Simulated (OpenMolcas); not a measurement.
# W⁵⁺ among point charges: CASSCF and CASPT2 levels and susceptibility

Aim: the splitting of the states of W⁵⁺ in the field of 4 point charges, its lowest levels with spin-orbit coupling and its magnetic susceptibility.

Method: state-averaged CASSCF and CASPT2, spin-orbit coupling by RASSI with atomic mean-field integrals. Code: OpenMolcas 26.06.

### 1 The atom as given

```
Species                           : W⁵⁺ (tungsten, Z = 74, 69 electrons)
Basis                             : ANO-RCC-VTZP [8s7p5d3f2g1h], 104 functions
Scalar Hamiltonian                : DKH2, point nucleus
Inactive shells                   : 1s 2s 2p 3s 3p 3d 4s 4p 4d 4f 5s 5p
Active space                      : 1 electron in 5 orbitals (5d)
Some configurations of this space : 5d
Orbitals                          : optimised for each spin and parity, averaged over all roots
```

The outer shells:

5d
```
5d [↑ ][  ][  ][  ][  ]
```

The ion sits among 4 point charges of -1 e arranged as a tetrahedron (Td), 1.99 Å from the ion.

The work runs as a chain of OpenMolcas steps in one folder; each step below is one input file. Labels, J, g values, rates, χT and fits are worked out afterwards by a script from the matrices that RASSI stores.

### 2 GATEWAY and SEWARD: basis and integrals

Input file a.inp:

```
&GATEWAY
Coord
1

W 0.0 0.0 0.0
Basis=ANO-RCC-VTZP
Group=NoSym
NoMove
AngMom=0.0 0.0 0.0
AMFI
XField
4 Angstrom 0
1.148927 1.148927 1.148927 -1.000000
1.148927 -1.148927 -1.148927 -1.000000
-1.148927 1.148927 -1.148927 -1.000000
-1.148927 -1.148927 1.148927 -1.000000
&SEWARD
```

Run with:

```
> OMP_NUM_THREADS=1 MOLCAS_MEM=1689 MOLCAS_PROJECT=a pymolcas a.inp > a.log
```

Standard output:

```text
Basis set label: W.ANO-RCC...8S7P5D3F2G1H.

      Electronic valence basis set:
      ------------------
      Associated Effective Charge  74.000000 au
      Associated Actual Charge     74.000000 au
      Nuclear Model: Point charge

      Shell  nPrim  nBasis  Cartesian Spherical Contaminant
         s      24       8        X
         p      21       7        X
         d      15       5                 X
         f      11       3                 X
         g       4       2                 X
         h       2       1                 X
                  Relativistic Douglas-Kroll-Hess integrals:
                    - DKH order of Hamiltonian: 2
                    - DKH order of Properties : 0
                  Atomic mean-field integrals
```

### 3 Reference wave functions, doublets, 5 roots

Input file a.inp:

```
&RASSCF
FileOrb=start.orb
Symmetry=1
Spin=2
nActEl=1 0 0
Inactive=34
Ras2=5
CIRoot=5 5 1
SDav=5
CIMx=300
Iter=120 100
PrWF=0.3
OrbListing=Nothing
MaxOrb=0
>>> COPY $Project.JobIph JOB001
```

Run with:

```
> OMP_NUM_THREADS=1 MOLCAS_MEM=1689 MOLCAS_PROJECT=a pymolcas a.inp > a.log
```

start.orb holds the contracted functions of the basis, ordered by shell, or the orbitals of the step before.

Standard output, cut to the lines that bear on the results:

```text
[...]
      Number of active orbitals                  5
[...]
      Spin quantum number                      0.5
[...]
      Active orbitals                            5
[...]
      Number of CSFs                             5
      Number of root(s) required                 5
[...]
      Convergence after  9 iterations
[...]
      Natural orbitals and occupation numbers for root  1
      sym 1:   0.000000   0.000000   1.000000   0.000000  -0.000000
      Natural orbitals and occupation numbers for root  2
      sym 1:   0.000000  -0.000000   0.000000   0.000000   1.000000
      Natural orbitals and occupation numbers for root  3
      sym 1:   0.000000   0.000000   0.000000   1.000000   0.000000
::    RASSCF root number  1 Total energy: -16127.80826484
::    RASSCF root number  2 Total energy: -16127.80826484
::    RASSCF root number  3 Total energy: -16127.79628510
::    RASSCF root number  4 Total energy: -16127.79628510
::    RASSCF root number  5 Total energy: -16127.79628510
```

### 4 RASSI: spin-orbit coupling between the states

Input file a.inp:

```
&RASSI
NrOfJobIphs=1 5
1 2 3 4 5
IphNames
JOB001
EJob
SpinOrbit
DIPRint=1.0
SOCoupling=1000.0
Subsets=2
Property=9
'ANGMOM' 1 'ANGMOM' 2 'ANGMOM' 3 'MLTPL  1' 1 'MLTPL  1' 2 'MLTPL  1' 3
'AMFI' 1 'AMFI' 2 'AMFI' 3
SOProperty=3
'ANGMOM' 1 'ANGMOM' 2 'ANGMOM' 3
```

Standard output, cut to the lines that bear on the results:

```text
SPIN-FREE ENERGIES:
  (Shifted by EMIN (a.u.) =     -16127.8082648445)
 SF State       Relative EMIN(au)   Rel lowest level(eV)    D:o, cm**(-1)      L_eff
     1             0.0000000000        0.0000000000              0.0000         2.0
     2             0.0000000000        0.0000000000              0.0000         2.0
     3             0.0119797396        0.3259853203           2629.2489         2.0
     4             0.0119797396        0.3259853203           2629.2489         2.0
     5             0.0119797396        0.3259853203           2629.2489         2.0
     Dipole printing threshold changed to   1.00000000E+00
[...]
Eigenvalues of complex Hamiltonian:
   -----------------------------------
  (Shifted by EMIN (a.u.) =     -16127.8082648445)
 SO State       Relative EMIN(au)   Rel lowest level(eV)    D:o, cm**(-1)     J-value
     1            -0.0179093688        0.0000000000              0.0000         1.1
     2            -0.0179093688        0.0000000000              0.0000         1.1
     3            -0.0179093688        0.0000000000              0.0000         1.2
     4            -0.0179093688        0.0000000000              0.0000         1.3
     5             0.0218243970        1.0812108490           8720.5536         2.0
     6             0.0218243970        1.0812108490           8720.5536         2.0
     7             0.0218243970        1.0812108490           8720.5536         1.9
     8             0.0218243970        1.0812108490           8720.5536         1.9
     9             0.0281091623        1.2522280254          10099.9002         2.0
    10             0.0281091623        1.2522280254          10099.9002         2.0
Weights of the five most important spin-orbit-free states for each spin-orbit state.
[...]
```

These steps: 5.6 s of run time, 1 thread of Arm Neoverse V2, shared host.

Spin-free states, with their symmetry labels:

```tsv
state	degeneracy	E (cm-1)	free-ion L (%)
2E	2	0	D (100)
2T2	3	2629	D (100)
```

With spin-orbit coupling:

```csv
E (cm-1),Degeneracy,Label,2S+1,g
0.0,4,Γ8,2,
8721,4,Γ8,2,
10100,2,Γ7,2,2.00 2.00 2.00
```

Principal g values are given for doublets only; a zero marks a field direction without first-order Zeeman splitting.

Powder χT (cm³ K/mol): 0.27 at 2 K, 0.27 at 5 K, 0.27 at 10 K, 0.27 at 20 K, 0.27 at 50 K, 0.27 at 100 K, 0.28 at 150 K, 0.28 at 200 K, 0.28 at 250 K, 0.28 at 300 K.

A ligand-field fit to the states below 45000 cm-1 gives 10Dq = -2629 cm-1, the gap between the two states.

Orbitals of the lowest block (energies include the constant potential of the surroundings):

```tsv
shell	space	energy (hartree)	mean occupation	⟨r²⟩ (bohr²)
1s	inactive	-2564.7594	2.000	0.000431
2s	inactive	-449.1072	2.000	0.00704
2p	inactive	-394.4467	6.000	0.00582
3s	inactive	-106.5980	2.000	0.0460
3p	inactive	-90.0091	6.000	0.0466
3d	inactive	-70.1357	10.000	0.0390
4s	inactive	-24.0766	2.000	0.229
4p	inactive	-18.5055	6.000	0.259
4d	inactive	-11.1526	10.000	0.304
4f	inactive	-2.9704	14.000	0.448
5s	inactive	-4.5218	2.000	1.28
5p	inactive	-2.9671	6.000	1.63
5d	RAS2		1.000	3.03
```

### 5 CASPT2: IPEA 0.25, imaginary shift 0.1 (closed shells correlated: 4f 5s 5p)

Input file a.inp:

```
>>> COPY JOB001 $Project.JobIph
&CASPT2
Multistate=5 1 2 3 4 5
NoMult
Frozen=23
IPEA=0.25
Imaginary=0.1
MaxIter=60
WThr=0.0 0.3 0.05
PrWF=0.5
NoMix
```

Standard output:

```text
Orbital specifications:
      -----------------------

      Symmetry species                           1
                                                 a
      Frozen orbitals                           23
      Inactive orbitals                         11
      Active orbitals                            5
      Secondary orbitals                        65
      Deleted orbitals                           0
      Number of basis functions                104
Type of calculation                        SS-CASPT2
      Fock operator                              state-specific
      IPEA shift                                 0.25
      Real shift                                 0.00
      Imaginary shift                            0.10
      The input orbitals will be transformed to quasi-canonical
Reference energy:      -16127.8082648445
      E2 (Non-variational):      -1.0357231633
      Shift correction:          -0.0001056956
      E2 (Variational):          -1.0358288589
      Total energy:          -16128.8440937034
      Residual norm:              0.0000001284
      Reference weight:           0.92048
      Contributions to the CASPT2 correlation energy
      Active & Virtual Only:         -0.0000000000
      One Inactive Excited:          -0.0628931133
      Two Inactive Excited:          -0.9728300500
Reference energy:      -16127.8082648445
      E2 (Non-variational):      -1.0356947230
      Shift correction:          -0.0001056413
      E2 (Variational):          -1.0358003643
      Total energy:          -16128.8440652088
      Residual norm:              0.0000001161
      Reference weight:           0.92049
      Contributions to the CASPT2 correlation energy
      Active & Virtual Only:         -0.0000000000
      One Inactive Excited:          -0.0628631857
      Two Inactive Excited:          -0.9728315373
::    CASPT2 Root  1     Total energy: -16128.84409370
::    CASPT2 Root  2     Total energy: -16128.84406521
::    CASPT2 Root  3     Total energy: -16128.83236849
::    CASPT2 Root  4     Total energy: -16128.83288298
::    CASPT2 Root  5     Total energy: -16128.83288296
```

This run took 5.8 s in all on 1 thread of Arm Neoverse V2, shared host.

SS-CASPT2: lowest energy less the reference's lowest, -1.0358 hartree; reference weights 0.920.

States without spin-orbit coupling:

```tsv
state	degeneracy	E (cm-1)	free-ion L (%)
2E	2	0	D (100)
2T2	3	2495	D (100)
```

With spin-orbit coupling:

| E (cm-1) | Degeneracy | Label | 2S+1 | g |
| --- | --- | --- | --- | --- |
| 0 | 4 | Γ8 | 2 |  |
| 8710 | 4 | Γ8 | 2 |  |
| 10030 | 2 | Γ7 | 2 | 2.00 2.00 2.00 |

Powder χT (cm³ K/mol): 0.27 at 2 K, 0.27 at 5 K, 0.27 at 10 K, 0.27 at 20 K, 0.28 at 50 K, 0.28 at 100 K, 0.28 at 150 K, 0.28 at 200 K, 0.28 at 250 K, 0.28 at 300 K.

A ligand-field fit to the states below 45000 cm-1 gives 10Dq = -2495 cm-1, the gap between the two states.

### 6 The methods side by side

A. CASSCF
B. SS-CASPT2, IPEA 0.25, imaginary shift 0.1 (closed shells correlated: 4f 5s 5p)

```tsv
method	ground state	first state of that spin (cm-1)	first gap with spin-orbit (cm-1)	χT at 300 K
A	2E	2T2 2629	8720.6	0.28
B	2E	2T2 2495	8708.3	0.28
```

### 7 What came out

| quantity | value |
| --- | --- |
| method | SS-CASPT2, IPEA 0.25, imaginary shift 0.1 (closed shells correlated: 4f 5s 5p) |
| spin-free ground state | 2E, 2-fold in its orbital part |
| first state of the same spin within the active space | 2T2 at 2490 cm⁻¹ |
| lowest level | 4-fold Γ8 |
| next level | 8708.3 cm⁻¹ |
| χT at 300 K | 0.28 cm³ K/mol |
| effective moment at 300 K | 1.50 μB |

Cost by method:

```tsv
method	time of its own steps	time with the reference
A. CASSCF	5.6 s	5.6 s
B. SS-CASPT2, IPEA 0.25, imaginary shift 0.1, +4f 5s 5p	5.8 s	11 s
```

Times are of one thread on a shared host.

What this shows: The spin-free ground state (2E) comes to 100 % from free-ion D terms and keeps the highest spin of the shell. χT at 300 K is 0.28, against 0.38 cm³ K/mol for the spin alone, so orbital moment lowers it. A ligand-field fit to the states below 45000 cm-1 gives 10Dq = -2495 cm-1, the gap between the two states. CASPT2 does not keep the components of a term degenerate, and the means are used. An orbital doublet at a regular site is open to a Jahn-Teller distortion, which this geometry leaves out. The field of point charges can differ much from that of real complexes. This is an electrostatic model: the charges have no orbitals.
